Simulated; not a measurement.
**Nudged elastic band run: W8C9**

The input (input.yaml):

```yaml
crystal:
  lattice:
    - [5.6815, 0.0, 0.0]
    - [-2.84075, 4.920323, 0.0]
    - [0.0, 0.0, 16.183965]
  atoms:
    - { symbol: W, position: [0.0, 0.0, 0.0617896] }
    - { symbol: C, position: [0.33329545, 0.16668807, 0.14858297] }
    - { symbol: W, position: [-0.00024808, -0.00016282, 0.24436968] }
    - { symbol: C, position: [0.33329419, 0.16674894, 0.31472346] }
    - { symbol: W, position: [0.0, 0.5, 0.0617896] }
    - { symbol: C, position: [0.34029771, 0.67015321, 0.14358176] }
    - { symbol: W, position: [2.695e-05, 0.49997531, 0.22441716] }
    - { symbol: C, position: [0.28594208, 0.64298338, 0.3200805] }
    - { symbol: W, position: [0.5, 0.0, 0.0617896] }
    - { symbol: C, position: [0.82985484, 0.15971612, 0.14357884] }
    - { symbol: W, position: [0.50011042, -0.00012025, 0.24438446] }
    - { symbol: C, position: [0.85703608, 0.2140356, 0.32006809] }
    - { symbol: W, position: [0.5, 0.5, 0.0617896] }
    - { symbol: C, position: [0.82993928, 0.67008316, 0.14356293] }
    - { symbol: W, position: [0.50014161, 0.50022126, 0.24437408] }
    - { symbol: C, position: [0.85716271, 0.64282241, 0.32007602] }
    - { symbol: C, position: [5.366e-05, 0.49990262, 0.35107884] }
basis:
  ecutwfc: 420.0
kpoints:
  mp_grid: { grid: [4, 4, 1] }
hamiltonian:
  xc: pbesol
  pseudopotentials: { kind: paw, paw: { folder: soft_1 } }
scf:
  occupations: { method: gaussian, width: 0.1 }
  lower_state_search: "off"
neb:
  images: 7
  f_tol: 0.05
  initial_path: idpp
  max_iterations: 44
  constraints: [{ sites: [0, 4, 8, 12] }]
  final_atoms:
    - { symbol: W, position: [0.0, 0.0, 0.0617896] }
    - { symbol: C, position: [0.32985484, 0.15971612, 0.14357884] }
    - { symbol: W, position: [0.00011042, -0.00012025, 0.24438446] }
    - { symbol: C, position: [0.35703608, 0.2140356, 0.32006809] }
    - { symbol: W, position: [0.0, 0.5, 0.0617896] }
    - { symbol: C, position: [0.32993928, 0.67008316, 0.14356293] }
    - { symbol: W, position: [0.00014161, 0.50022126, 0.24437408] }
    - { symbol: C, position: [0.35716271, 0.64282241, 0.32007602] }
    - { symbol: W, position: [0.5, 0.0, 0.0617896] }
    - { symbol: C, position: [0.83329545, 0.16668807, 0.14858297] }
    - { symbol: W, position: [0.49975192, -0.00016282, 0.24436968] }
    - { symbol: C, position: [0.83329419, 0.16674894, 0.31472346] }
    - { symbol: W, position: [0.5, 0.5, 0.0617896] }
    - { symbol: C, position: [0.84029771, 0.67015321, 0.14358176] }
    - { symbol: W, position: [0.50002695, 0.49997531, 0.22441716] }
    - { symbol: C, position: [0.78594208, 0.64298338, 0.3200805] }
    - { symbol: C, position: [0.50005366, 0.49990262, 0.35107884] }
  order_check: true
```

Command:

```bash
$ dft run input.yaml --threads 4 --pin off --max-ram 10240MiB --backend cpu --events-out ev --progress --plain --runs-dir out
```

Output, in part (warnings, iteration lines):

```
NEB end point (image 8): max|allowed force component| = 1.602e-2 eV/Å (the criterion of neb.relax_end_points is 1.000e-2)
NEB iter   1: max|band force component| = 5.014e0 eV/Å  barrier→ = 5.2074 eV  barrier← = 5.2074 eV  Δτ_max = 0.2000 Å  (107 SCF iters)
NEB iter   2: max|band force component| = 2.584e0 eV/Å  barrier→ = 3.7684 eV  barrier← = 3.7684 eV  Δτ_max = 0.2000 Å  (65 SCF iters)
NEB iter   3: max|band force component| = 3.108e0 eV/Å  barrier→ = 3.4104 eV  barrier← = 3.4104 eV  Δτ_max = 0.2000 Å  (66 SCF iters)
NEB iter   4: max|band force component| = 1.224e1 eV/Å  barrier→ = 3.1452 eV  barrier← = 3.1452 eV  Δτ_max = 0.1053 Å  (63 SCF iters)
NEB iter   5: max|band force component| = 3.171e0 eV/Å  barrier→ = 2.5171 eV  barrier← = 2.5171 eV  Δτ_max = 0.2000 Å  (59 SCF iters)
NEB iter   6: max|band force component| = 1.395e0 eV/Å  barrier→ = 1.8720 eV  barrier← = 1.8720 eV  Δτ_max = 0.1433 Å  (56 SCF iters)
NEB iter   7: max|band force component| = 1.523e0 eV/Å  barrier→ = 1.6955 eV  barrier← = 1.6955 eV  Δτ_max = 0.0732 Å  (56 SCF iters)
NEB iter   8: max|band force component| = 9.808e-1 eV/Å  barrier→ = 1.6435 eV  barrier← = 1.6435 eV  Δτ_max = 0.0718 Å  (48 SCF iters)
NEB iter   9: max|band force component| = 8.140e-1 eV/Å  barrier→ = 1.6263 eV  barrier← = 1.6263 eV  Δτ_max = 0.1441 Å  (48 SCF iters)
NEB iter  10: max|band force component| = 3.175e-1 eV/Å  barrier→ = 1.6275 eV  barrier← = 1.6275 eV  CI = image 5  Δτ_max = 0.0333 Å  (49 SCF iters)
NEB iter  11: max|band force component| = 9.706e-2 eV/Å  barrier→ = 1.6227 eV  barrier← = 1.6227 eV  CI = image 3  Δτ_max = 0.0271 Å  (45 SCF iters)
NEB iter  12: max|band force component| = 7.578e-2 eV/Å  barrier→ = 1.6210 eV  barrier← = 1.6210 eV  CI = image 3  Δτ_max = 0.0103 Å  (45 SCF iters)
NEB iter  13: max|band force component| = 5.546e-2 eV/Å  barrier→ = 1.6208 eV  barrier← = 1.6208 eV  CI = image 3  Δτ_max = 0.0033 Å  (38 SCF iters)
NEB iter  14: max|band force component| = 4.524e-2 eV/Å  barrier→ = 1.6207 eV  barrier← = 1.6207 eV  CI = image 3  Δτ_max = 0.0000 Å  (413 SCF iters)
```

The forces met the threshold. The profile has 2 maxima (images 3, 5) with wells between them (image 4): this band takes more than one step, which may be the mechanism or a detour left from its start path. By the program's own check the climbing image is a first-order saddle point (lowest curvatures found: -6.32 and 1.31 eV/Å²). Limits of this set-up: coarse k mesh, thin slab, slab without dipole correction, PAW files made for another functional.

Final band (atoms are numbered from 1 in the order of the input):

| image | path coordinate (Å) | energy (eV) | W7–C17 (Å) | C12–C17 (Å) | C4–C17 (Å) |
| --- | --- | --- | --- | --- | --- |
| 0 | 0.00 | 0.00 | 2.05 | 1.49 | 3.33 |
| 1 | 0.47 | 0.95 | 2.07 | 1.41 | 2.99 |
| 2 | 0.93 | 1.36 | 2.13 | 1.36 | 2.59 |
| 3 | 1.40 | 1.62 | 2.21 | 1.40 | 2.03 |
| 4 | 1.87 | 1.22 | 2.40 | 1.50 | 1.51 |
| 5 | 2.34 | 1.62 | 2.57 | 2.00 | 1.40 |
| 6 | 2.81 | 1.36 | 2.84 | 2.58 | 1.36 |
| 7 | 3.28 | 0.97 | 3.12 | 2.98 | 1.41 |
| 8 | 3.75 | 0.00 | 3.32 | 3.33 | 1.49 |

The run took 23 min on 4 threads of Arm Neoverse V2, on a shared host, peak memory 3.8 GiB.
